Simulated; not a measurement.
# N on a SiC(100) slab cut from the P6_3mc phase: a line through a two-coordinate scan, part 2 of 4

How does the energy of N on a SiC(100) slab cut from the P6_3mc phase (8 atoms of substrate and one adsorbate in a 1 × 1 cell) vary with height of N9 above the plane of C8, at position of N9 along the diagonal of the surface cell, from above C8 = 1.47 Å?

DFT LDA, scalar-relativistic, plane waves, PAW. Earlier steps stand in the parts before.

## Step 4: The run at (1.47 Å, 1.26 Å)

File input.yaml:

```yaml
crystal:
  lattice:
    - [3.0563072972, 0.0, 0.0]
    - [0.0, 5.0163291782, 0.0]
    - [0.0, 0.0, 20.4250251279]
  atoms:
    - { symbol: Si, position: [0.0, 0.9953970936, 0.1958381924] }
    - { symbol: C, position: [0.0, 0.6196029064, 0.1958381924] }
    - { symbol: Si, position: [0.5, 0.4953970936, 0.2390342185] }
    - { symbol: C, position: [0.5, 0.1196029064, 0.2390342185] }
    - { symbol: Si, position: [0.5, 0.9933394627, 0.3292347769] }
    - { symbol: C, position: [0.5, 0.6245248131, 0.3294620292] }
    - { symbol: Si, position: [0.0, 0.4657447869, 0.3562293512] }
    - { symbol: C, position: [0.0, 0.1236384371, 0.3635258748] }
    - { symbol: "N", position: [0.25, 0.3736384371, 0.4252149054], spin: 3.0 }
basis:
  ecutwfc: 420
kpoints:
  mp_grid: { grid: [9, 6, 1] }
hamiltonian:
  xc: lda
  pseudopotentials: { kind: paw, paw: { folder: soft_1 } }
scf:
  occupations: { method: gaussian, width: 0.05 }
output:
  forces: true
  eigenvalues: true
  populations: true
magnetization:
  spin_polarized: true
efield:
  axis: 3
  dipole_correction: true
  ramp_width: 0.04
```

The run is started by

```sh
dft run input.yaml --threads 1 --pin off --max-ram 3072MiB --backend cpu --events-out ev --progress --plain --runs-dir out
```

The program printed:

```text
[... 57 lines left out ...]
SCF 1 converged in 18 iterations: F = -3773.342582 eV  dr2 = 2.81e-10
this state was not tested for a lower state beside it, because the mixer in use, unlike msr1, does not test its closes by its own steps (another_mixer; see scf.mixing.algorithm and scf.lower_state_search)
SCF converged after 18 iterations
an eigenvalue changed by more than its tolerance at an iteration that met the thresholds in force, so the SCF went on 1 time: the last check found none over its tolerance
Magnetization: 1.0000 μB (19.0000 up, 18.0000 down)
Absolute magnetization: 1.1123 μB (∫|ρ↑−ρ↓|, with the PAW one-centre terms)
Spin contamination: 0.0122 ħ² per cell (⟨S²⟩ above its minimum at these occupations)
Per-site moments (μB) at R_I (Å): [(0.013076799714776035, 0.7719231606960638), (0.012965298079601702, 0.7719231606960638), (0.0037983578460217154, 0.7719231606960638), (0.002736125644613126, 0.7719231606960638), (0.008020974041028361, 0.743991673239543), (0.06821545004625093, 0.7457654070503827), (0.0059693908304066425, 0.6881039982598768), (-0.013425358008255952, 0.7105630282513888), (0.5070890403898399, 0.6881039982598768)]
Free energy (F): -3773.342582 eV
Harris-Foulkes:  -3773.342582 eV  (|F-HF|=3.56e-9)
Internal energy: -3773.342581 eV  (E = F + TS)
E sigma→0 (E₀):  -3773.342581 eV
Entropy (-TS):   -0.000001 eV (-0.000 meV/atom)
Fermi energy:    -1.634074 eV
Dipole field:    D = -0.094027 V/Å  (p = -0.162718 e·Å, saw-weighted, corrected)
Work function:   Φ+ = 7.0879 eV   Φ− = 5.1674 eV
Levels:          The Fermi level and band energies are counted from a zero that moves with the ramp; work functions are not
--- Per-component energies (eV) ---
  E_band       = -294.733605
  E_kinetic    = 649.770479
  E_local      = -14774.077491  (includes V_loc(G=0)·N_el)
  E_nonlocal   = 230.628810
  E_hartree    = 7081.817415
  E_xc         = -472.455862
  E_vxc        = -501.799876  (∫ρ·V_xc dr)
  E_paw        = -2427.558740  (= ΣΔE_a)
  E_vpaw       = -62.193999  (= ΣTr[D̂ρ^β])
  E_aug_tail   = 0.000937  (compensation charges beyond the density's cutoff)
  E_efield     = 0.007650  (sawtooth field / dipole correction)
  E_vefield    = -0.696476  (∫n·V_field dr)
  E_ewald      = 5937.855524
  E_core_change = 0.668697  (= ΣΔE_core)
  E_smearing   = -0.000001  (= −TS)
  E_closure    = -0.000000  (closes the sum)
  Σ components = -3773.342582   (vs F -3773.342582, Δ=0.00e0)
--- Forces (eV/Å), atoms counted from 1 ---
  atom   1  Si    -0.01545761    -2.11748216     1.90269144
  atom   2  C     -0.02646450     1.24910635     1.31573389
  atom   3  Si     0.05890751     0.96775181    -2.17979038
  atom   4  C      0.19748359     0.25830660    -0.73038711
  atom   5  Si    -0.27601633    -0.91033750    -0.02089507
  atom   6  C      0.59592547     0.31623226    -2.16491637
  atom   7  Si    -1.09558196     3.20678763     0.15944030
  atom   8  C      1.64650719    -0.58221836     0.77068370
  atom   9  N     -1.08529902    -2.38812682     0.94801547
  max |Σ_I F_I| component: 5.76e-4 eV/Å
--- Band table (eV; the first three rows and the last of 56) ---
  k-point 0 ↑: bands = ["-18.3739", "-16.3752", "-14.3082", "-13.6557", "-12.0349", "-10.4777", "-8.9189", "-7.8419", "-6.6090", "-5.7107", "-5.0809", "-4.1929", "-4.0872", "-3.7374", "-3.3385", "-2.9813", "-2.5367", "-2.1321", "-1.9178", "-0.5121", "0.2286", "1.7658", "2.4579", "2.8095", "3.4718", "4.4886", "4.6501", "4.7567", "4.9227"]
  k-point 1 ↑: bands = ["-18.3093", "-16.3020", "-14.5018", "-13.8507", "-12.3583", "-9.8003", "-8.8768", "-7.3720", "-6.8110", "-5.6282", "-5.0753", "-4.3308", "-4.0977", "-3.8255", "-3.3550", "-2.9713", "-2.4997", "-2.2860", "-2.1773", "-0.6238", "0.2716", "1.7759", "2.2560", "2.9420", "3.5565", "4.3820", "4.6549", "4.7940", "5.1412"]
  k-point 2 ↑: bands = ["-18.1636", "-16.1113", "-15.0497", "-13.9779", "-12.8433", "-8.7877", "-8.4488", "-7.2198", "-6.2097", "-5.5478", "-5.2952", "-4.6595", "-4.2831", "-3.8985", "-3.3428", "-3.2892", "-2.7067", "-2.5970", "-2.2390", "-1.0032", "0.3932", "1.9754", "2.3376", "3.1947", "3.8275", "3.9968", "4.2507", "5.0223", "5.1976"]
  k-point 27 ↓: bands = ["-16.3816", "-14.5264", "-13.0849", "-12.4884", "-12.1628", "-9.7461", "-9.2323", "-8.9689", "-7.8496", "-7.3038", "-6.7943", "-6.1344", "-5.5749", "-4.9363", "-4.5145", "-3.7516", "-3.1415", "-2.7490", "-1.4266", "-0.7428", "0.5270", "1.9511", "2.4176", "3.3500", "3.7799", "4.4963", "5.4037", "5.6890", "6.0360"]
--- Löwdin populations: 9 sites ---
  site symbol       q [e]    m [muB]
     0     Si      3.1155     0.0638
     1      C      4.7934     0.0189
     2     Si      3.0349     0.0054
     3      C      4.8846     0.0018
     4     Si      2.9286     0.0232
     5      C      4.9150     0.1093
     6     Si      2.8208    -0.0149
     7      C      4.6897    -0.0344
     8      N      5.3305     0.8114
  spilling = 0.013158 (of n_electrons = 37.000000)
```

It took 81 s on 1 thread of Intel Xeon Platinum 8488C (Sapphire Rapids), shared host; peak memory 0.72 GiB.

From the log: gap on the mesh 0.27 eV (a mesh can miss band crossings, so it may be none); dipole along +c -0.163 e·Å per cell.

## Step 5: Grid point (1.47 Å, 1.63 Å)

Changes to input.yaml since step 4:

```diff
@@ -14,3 +14,3 @@
     - { symbol: C, position: [0.0, 0.1236384371, 0.3635258748] }
-    - { symbol: "N", position: [0.25, 0.3736384371, 0.4252149054], spin: 3.0 }
+    - { symbol: "N", position: [0.25, 0.3736384371, 0.4433299382], spin: 3.0 }
 basis:
```

The run is started by

```sh
dft run input.yaml --threads 1 --pin off --max-ram 3072MiB --backend cpu --events-out ev --progress --plain --runs-dir out
```

The program printed:

```text
[... 62 lines left out ...]
SCF 1 converged in 23 iterations: F = -3772.708638 eV  dr2 = 1.20e-10
SCF converged after 23 iterations
an eigenvalue changed by more than its tolerance at an iteration that met the thresholds in force, so the SCF went on 1 time: the last check found none over its tolerance
Magnetization: 1.0003 μB (19.0002 up, 17.9998 down)
Absolute magnetization: 1.3890 μB (∫|ρ↑−ρ↓|, with the PAW one-centre terms)
Spin contamination: 0.0626 ħ² per cell (⟨S²⟩ above its minimum at these occupations)
Per-site moments (μB) at R_I (Å): [(0.0038306570620527925, 0.7719231606960638), (-0.009068511008284394, 0.7719231606960638), (0.001970727479665739, 0.7719231606960638), (-0.00827756868727334, 0.7719231606960638), (0.0020894049368647594, 0.743991673239543), (0.030188291576035257, 0.7457654070503827), (-0.002827644834946396, 0.7105630282513888), (-0.06813853644279626, 0.7105630282513888), (0.8363839534548618, 0.8210971973563135)]
Free energy (F): -3772.708638 eV
Harris-Foulkes:  -3772.708638 eV  (|F-HF|=6.37e-11)
Internal energy: -3772.708604 eV  (E = F + TS)
E sigma→0 (E₀):  -3772.708621 eV
Entropy (-TS):   -0.000034 eV (-0.004 meV/atom)
Fermi energy:    -1.772099 eV
Dipole field:    D = -0.100200 V/Å  (p = -0.173401 e·Å, saw-weighted, corrected)
Work function:   Φ+ = 7.3177 eV   Φ− = 5.2711 eV
Levels:          The Fermi level and band energies are counted from a zero that moves with the ramp; work functions are not
--- Per-component energies (eV) ---
  E_band       = -291.655951
  E_kinetic    = 642.036949
  E_local      = -14279.451001  (includes V_loc(G=0)·N_el)
  E_nonlocal   = 229.927787
  E_hartree    = 6838.485108
  E_xc         = -469.897137
  E_vxc        = -498.542239  (∫ρ·V_xc dr)
  E_paw        = -2426.737467  (= ΣΔE_a)
  E_vpaw       = -61.357662  (= ΣTr[D̂ρ^β])
  E_aug_tail   = 0.000885  (compensation charges beyond the density's cutoff)
  E_efield     = 0.008687  (sawtooth field / dipole correction)
  E_vefield    = -1.241628  (∫n·V_field dr)
  E_ewald      = 5692.248886
  E_core_change = 0.668697  (= ΣΔE_core)
  E_smearing   = -0.000034  (= −TS)
  E_closure    = -0.000000  (closes the sum)
  Σ components = -3772.708638   (vs F -3772.708638, Δ=0.00e0)
--- Forces (eV/Å), atoms counted from 1 ---
  atom   1  Si    -0.01532313    -2.14938245     1.85261757
  atom   2  C     -0.00299037     1.27458078     1.31462939
  atom   3  Si     0.06422806     1.01026137    -2.19937040
  atom   4  C      0.17303900     0.29612069    -0.64958115
  atom   5  Si    -0.19963541    -1.05310676     0.10881020
  atom   6  C      0.29047217    -0.02164400    -1.62903133
  atom   7  Si     0.80109520     1.96268740     3.88304625
  atom   8  C      0.98315452    -0.62845798     0.51059892
  atom   9  N     -2.09403815    -0.69104571    -3.19157736
  max |Σ_I F_I| component: 1.42e-4 eV/Å
--- Band table (eV; the first three rows and the last of 56) ---
  k-point 0 ↑: bands = ["-17.5608", "-15.9154", "-14.3598", "-13.6355", "-12.0376", "-10.5665", "-9.3292", "-7.8796", "-6.1984", "-5.5957", "-5.2063", "-4.1916", "-3.7961", "-3.5333", "-3.3781", "-2.9589", "-2.4498", "-2.1740", "-1.9986", "-0.9591", "-0.2828", "1.4927", "2.3144", "2.5830", "3.3416", "4.1687", "4.6498", "4.7153", "4.9810"]
  k-point 1 ↑: bands = ["-17.4447", "-15.8568", "-14.4848", "-13.9699", "-12.4075", "-9.8483", "-9.1972", "-7.3700", "-6.6587", "-5.4867", "-4.9966", "-4.1562", "-4.0385", "-3.6762", "-3.3813", "-2.9593", "-2.4741", "-2.3072", "-2.1977", "-0.9816", "-0.3160", "1.5292", "2.0743", "2.7144", "3.4395", "4.1118", "4.4844", "4.8170", "5.2043"]
  k-point 2 ↑: bands = ["-17.1294", "-15.7941", "-15.0338", "-14.0806", "-13.0555", "-8.9049", "-8.4023", "-7.3892", "-6.1497", "-5.2774", "-5.1090", "-4.5956", "-4.2292", "-3.8649", "-3.5553", "-3.2243", "-2.6475", "-2.4650", "-2.2876", "-1.2441", "-0.3462", "1.7676", "2.1200", "3.0118", "3.6537", "3.8774", "4.1319", "4.9293", "5.1827"]
  k-point 27 ↓: bands = ["-15.0861", "-14.2097", "-13.0839", "-12.5322", "-12.1988", "-9.8362", "-9.2959", "-9.0522", "-7.8880", "-7.2974", "-6.6965", "-6.1134", "-5.6392", "-4.9254", "-4.3899", "-3.8138", "-2.8781", "-2.5080", "-1.4097", "-0.8652", "-0.0453", "1.6469", "2.2849", "3.0885", "3.5645", "4.1465", "4.9861", "5.5635", "5.9270"]
--- Löwdin populations: 9 sites ---
  site symbol       q [e]    m [muB]
     0     Si      3.1187     0.0234
     1      C      4.7920    -0.0205
     2     Si      3.0367     0.0042
     3      C      4.8833    -0.0142
     4     Si      2.9343     0.0107
     5      C      4.9269     0.0448
     6     Si      2.8878    -0.0356
     7      C      4.7178    -0.1489
     8      N      5.2530     1.1350
  spilling = 0.012150 (of n_electrons = 37.000000)
```

It took 86 s on 1 thread of Intel Xeon Platinum 8488C (Sapphire Rapids), shared host; peak memory 0.73 GiB.

From the log: gap on the mesh 0.18 eV (a mesh can miss band crossings, so it may be none); dipole along +c -0.173 e·Å per cell.

[end of part 2 of 4]
